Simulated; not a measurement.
# SnH− (triplet): one geometry, many settings at distance Sn1–H2 = 4.987 Å

Aim: run SnH− (triplet) at one geometry under a spread of methods and options, and see what each costs and gives.

Computed with an electronic-structure code, Gaussian basis. Level: the settings change from run to run.

26 further runs of the same task are left out: 20 that didn't finish, 6 set aside as unsound or not needed.

### Step 1. The system

The geometry derives from a PBE0/def2-TZVPD stationary point (not a proven minimum). One bond is set to the value named and the two fragments are kept rigid. No spin-orbit coupling is included. Elements past krypton take def2 core potentials.

2 atoms, charge -1, spin multiplicity 3.

Atoms are counted from 1 here; the program's logs count them from 0.

No contacts short enough for the rule that draws bonds.

### Step 2. CASSCF(6,8)/def2-mTZVP

in.yaml

```yaml
crystal:
  periodic: [false, false, false]
  atoms:
    - {symbol: Sn, position_ang: [0.000000, 0.000000, 0.000000]}
    - {symbol: H, position_ang: [0.000000, 0.000000, 4.987000]}
basis:
  gaussian: {orbitals: def2-mTZVP}
total_charge: -1
magnetization: {spin_polarized: false, initial_magnetization: 2}
correlation: {active_space: {window: {electrons: 6, orbitals: 8}}}
```

Started as:

```console
$ dft run in.yaml --threads 1 --pin off --events-out ev --progress --plain --max-ram 2393MiB
```

Output:

```text
Functional definition: HF
  name "HF"
  cite "Fock, Z. Phys. 61, 126 (1930) doi:10.1007/BF01340294"
  parent pbe
  exchange = exact_x
  correlation = 0
467 factors; integrals over basis functions are off by at most 1.6e-4 eV
mean field evaluation 1: about -5816.3727 eV, gradient 1.4e1 eV
mean field evaluation 2: about -5816.3806 eV, gradient 1.4e1 eV
mean field evaluation 4: about -5817.6888 eV, gradient 7.1e0 eV
mean field evaluation 8: about -5818.2086 eV, gradient 1.7e0 eV
mean field evaluation 16: about -5818.2920 eV, gradient 2.5e-3 eV
mean field evaluation 32: about -5818.0813 eV, gradient 1.2e-6 eV
mean field evaluation 64: about -5818.0898 eV, gradient 4.6e-7 eV
mean field evaluation 96: about -5818.0796 eV, gradient 1.6e-1 eV
mean field evaluation 128: about -5815.6112 eV, gradient 1.3e1 eV
mean field evaluation 160: about -5818.2862 eV, gradient 5.1e-1 eV
mean field evaluation 192: about -5817.2256 eV, gradient 9.7e0 eV
mean field evaluation 224: about -5818.0813 eV, gradient 6.8e-6 eV
mean field -5818.29201951 eV, -213.8182879369 hartree, gradient 4.8e-6 eV, S^2 2.000000; 18 other end points of the search recorded, 0 dependent functions left out
reference -5818.29201951 eV, -213.8182879369 hartree; 13, 11 occupied and 26, 28 virtual orbitals, 467 factors
state -5820.38197204 eV, -213.8950922759 hartree
Total energy: -5820.38197204 eV, -213.8950922759 hartree
```

Wall time 60 s (1 thread of AMD EPYC, shared host).

From the report: 3,136 determinants; active occupations 1.97, 1.14, 1.00, 1.00, 0.86, 0.01, 0.01, 0.01.

### Step 3. CCSD(T) on UHF/def2-mTZVP

in.yaml

```yaml
crystal:
  periodic: [false, false, false]
  atoms:
    - {symbol: Sn, position_ang: [0.000000, 0.000000, 0.000000]}
    - {symbol: H, position_ang: [0.000000, 0.000000, 4.987000]}
basis:
  gaussian: {orbitals: def2-mTZVP}
total_charge: -1
magnetization: {spin_polarized: true, initial_magnetization: 2}
correlation: {method: ccsd_t, electrons: all}
output: {forces: true}
```

The command is unchanged.

Output, cut to the lines that bear on the results:

```text
Functional definition: HF
  name "HF"
  cite "Fock, Z. Phys. 61, 126 (1930) doi:10.1007/BF01340294"
  parent pbe
[...]
467 factors; integrals over basis functions are off by at most 1.6e-4 eV
[...]
mean field -5819.77036149 eV, -213.8726160026 hartree, gradient 3.3e-6 eV, S^2 2.995623; 16 other end points of the search recorded, 0 dependent functions left out
determinant -5819.77036149 eV, -213.8726160026 hartree, with singles and doubles -5824.00420367 eV, -214.0282068331 hartree
determinant -5819.15825837 eV, -213.8501216281 hartree, with singles and doubles -5823.47675761 eV, -214.0088235479 hartree
determinant -5819.12800916 eV, -213.8490099899 hartree, with singles and doubles -5823.43700228 eV, -214.0073625665 hartree
determinant -5818.38340105 eV, -213.8216461468 hartree, with singles and doubles -5822.88767888 eV, -213.9871753038 hartree
[...]
determinant -5818.03904521 eV, -213.8089913029 hartree, with singles and doubles -5822.71186749 eV, -213.9807143545 hartree
determinant -5819.77036149 eV, -213.8726160026 hartree, with singles and doubles -5824.00428418 eV, -214.0282097917 hartree
determinant -5819.15825837 eV, -213.8501216281 hartree, with singles and doubles -5823.48344853 eV, -214.0090694346 hartree
reference -5819.77036149 eV, -213.8726160026 hartree; 13, 11 occupied and 26, 28 virtual orbitals, 467 factors
second order -3.97805561 eV of doubles, -0.00000000 eV of singles
cycle   1  -4.23392531 eV  change   -2.6e-6 eV  update   3.9e-6
[...]
cycle   4  -4.23392420 eV  change   -2.8e-8 eV  update   1.5e-6
perturbative correction -0.11565609 eV, -0.0042502828 hartree
[...]
Total energy: -5824.11994178 eV, -214.0324601301 hartree
Atom 0 at     0.000000     0.000000     0.000000 Å, force     0.000000    -0.000000     0.038214 eV/Å
Atom 1 at     0.000000     0.000000     4.987000 Å, force     0.000000    -0.000000    -0.038214 eV/Å
Dipole moment:     0.000000     0.000000    -0.011656 e Å
```

Run time: 60 s. Hardware: 1 thread of AMD EPYC, shared host.

From the report: ⟨S²⟩ of the determinant 2.996 (pure triplet: 2.00); correlation -4.3496 eV; T1 0.008; largest double amplitude 0.05. The determinant is far from a pure spin state, so its energy mixes those of several spin states (harmless only where they are near-degenerate, as at dissociation).

### Step 4. MP2 on ROHF/def2-SVPD

in.yaml

```yaml
crystal:
  periodic: [false, false, false]
  atoms:
    - {symbol: Sn, position_ang: [0.000000, 0.000000, 0.000000]}
    - {symbol: H, position_ang: [0.000000, 0.000000, 4.987000]}
basis:
  gaussian: {orbitals: def2-SVPD}
total_charge: -1
magnetization: {spin_polarized: false, initial_magnetization: 2}
correlation: {method: mp2, electrons: outside_noble_gas}
output: {forces: true}
```

The command is unchanged.

Output, cut to the lines that bear on the results:

```text
Functional definition: HF
  name "HF"
  cite "Fock, Z. Phys. 61, 126 (1930) doi:10.1007/BF01340294"
  parent pbe
[...]
505 factors; integrals over basis functions are off by at most 3.6e-4 eV
[...]
mean field -5817.87693524 eV, -213.8030338713 hartree, gradient 5.4e-6 eV, S^2 2.000000; 18 other end points of the search recorded, 0 dependent functions left out
[...]
unrestricted determinant -5819.52955448 eV, -213.8637665084 hartree, S^2 2.9978
9 core orbitals not correlated: weight in the atoms' cores, before any rotation towards them, 1.000 or more for the frozen orbitals, at most 0.000 for the correlated occupied ones
reference -5817.87693524 eV, -213.8030338713 hartree; 4, 2 occupied and 27, 29 virtual orbitals, 505 factors
second order -1.76047445 eV of doubles, -0.05381140 eV of singles
[...]
Total energy: -5819.69122108 eV, -213.8697076464 hartree
Atom 0 at     0.000000     0.000000     0.000000 Å, force     0.000000     0.000000     0.460570 eV/Å
Atom 1 at     0.000000     0.000000     4.987000 Å, force    -0.000000    -0.000000    -0.460570 eV/Å
Dipole moment:     0.000000    -0.000000    -3.133902 e Å
```

Wall time 6.5 s (1 thread of AMD EPYC, shared host).

### Step 5. BCCD(T) on ROHF/def2-SVPD

in.yaml

```yaml
crystal:
  periodic: [false, false, false]
  atoms:
    - {symbol: Sn, position_ang: [0.000000, 0.000000, 0.000000]}
    - {symbol: H, position_ang: [0.000000, 0.000000, 4.987000]}
basis:
  gaussian: {orbitals: def2-SVPD, fitting: {mean_field: def2-universal-jkfit}}
total_charge: -1
magnetization: {spin_polarized: false, initial_magnetization: 2}
correlation: {method: bccd_t, electrons: all}
```

The command is unchanged.

Output, cut to the lines that bear on the results:

```text
Functional definition: HF
  name "HF"
  cite "Fock, Z. Phys. 61, 126 (1930) doi:10.1007/BF01340294"
  parent pbe
[...]
236 factors; integrals over basis functions are off by at most 6.9e-1 eV
[...]
mean field -5817.87693774 eV, -213.8030339633 hartree, gradient 1.4e-6 eV, S^2 2.000000; 17 other end points of the search recorded, 0 dependent functions left out
[...]
determinant -5817.87693774 eV, -213.8030339633 hartree, with singles and doubles -5821.28180170 eV, -213.9281604058 hartree
determinant -5817.71734313 eV, -213.7971689694 hartree, with singles and doubles -5820.98329419 eV, -213.9171904575 hartree
determinant -5817.68274384 eV, -213.7958974691 hartree, with singles and doubles -5820.87322504 eV, -213.9131454907 hartree
determinant -5817.67751394 eV, -213.7957052739 hartree, with singles and doubles -5820.86741687 eV, -213.9129320443 hartree
[...]
determinant -5817.32878640 eV, -213.7828897731 hartree, with singles and doubles -5821.07791365 eV, -213.9206676583 hartree
determinant -5815.15814208 eV, -213.7031200658 hartree, with singles and doubles -5821.77611612 eV, -213.9463261257 hartree
determinant -5815.15814208 eV, -213.7031200658 hartree, with singles and doubles -5822.29076714 eV, -213.9652392021 hartree
the reference fills the natural orbitals of an unrestricted determinant, so it is not stationary
unrestricted determinant -5819.52835452 eV, -213.8637224107 hartree, S^2 2.9978
reference -5815.15814208 eV, -213.7031200658 hartree; 13, 11 occupied and 27, 29 virtual orbitals, 236 factors
second order -5.69948640 eV of doubles, -4.17371062 eV of singles
cycle   1  -7.43388036 eV  change   -3.0e-1 eV  update   7.3e-2
[...]
cycle  27  -7.14991925 eV  change    4.2e-7 eV  update   4.5e-6
perturbative correction -0.08246871 eV, -0.0030306693 hartree
WARN: these amplitudes may be one of several solutions (largest doubles amplitude 0.04, level shift 9.06 eV)
Total energy: -5822.39053005 eV, -213.9689054211 hartree
```

It took 67 s on 1 thread of AMD EPYC, shared host.

From the report: correlation -7.2324 eV; largest double amplitude 0.04. The report flags that the cluster equations may have other roots.

### Step 6. The runs in one table

Where basis and cores are those of an earlier FCI/def2-SVPD run (-5821.2116 eV), and the state is the same kind, the miss against it is given. † marks a result that the program doubts.

| level | correlated | functions | energy (eV) | from FCI (meV) | time |
| --- | --- | --- | --- | --- | --- |
| CASSCF(6,8)/def2-mTZVP |  | 39 | -5820.3820 |  | 60 s |
| CCSD(T) on UHF/def2-mTZVP | all | 39 | -5824.1199 |  | 60 s |
| MP2 on ROHF/def2-SVPD | outside noble gas | 40 | -5819.6912 | 1520.4 | 6.5 s |
| BCCD(T) on ROHF/def2-SVPD † | all | 40 | -5822.3905 |  | 67 s |

### Step 7. What came out

| quantity | value |
| --- | --- |
| runs | 4 |
| quickest | MP2 on ROHF/def2-SVPD, 6.5 s |
| slowest | BCCD(T) on ROHF/def2-SVPD †, 67 s |

**Reading.** Total energies in different bases, with other cores or another treatment of relativity can't be set against each other. BCCD(T) on ROHF/def2-SVPD † took 10 times as long as MP2 on ROHF/def2-SVPD; the jobs differ in more than the method.
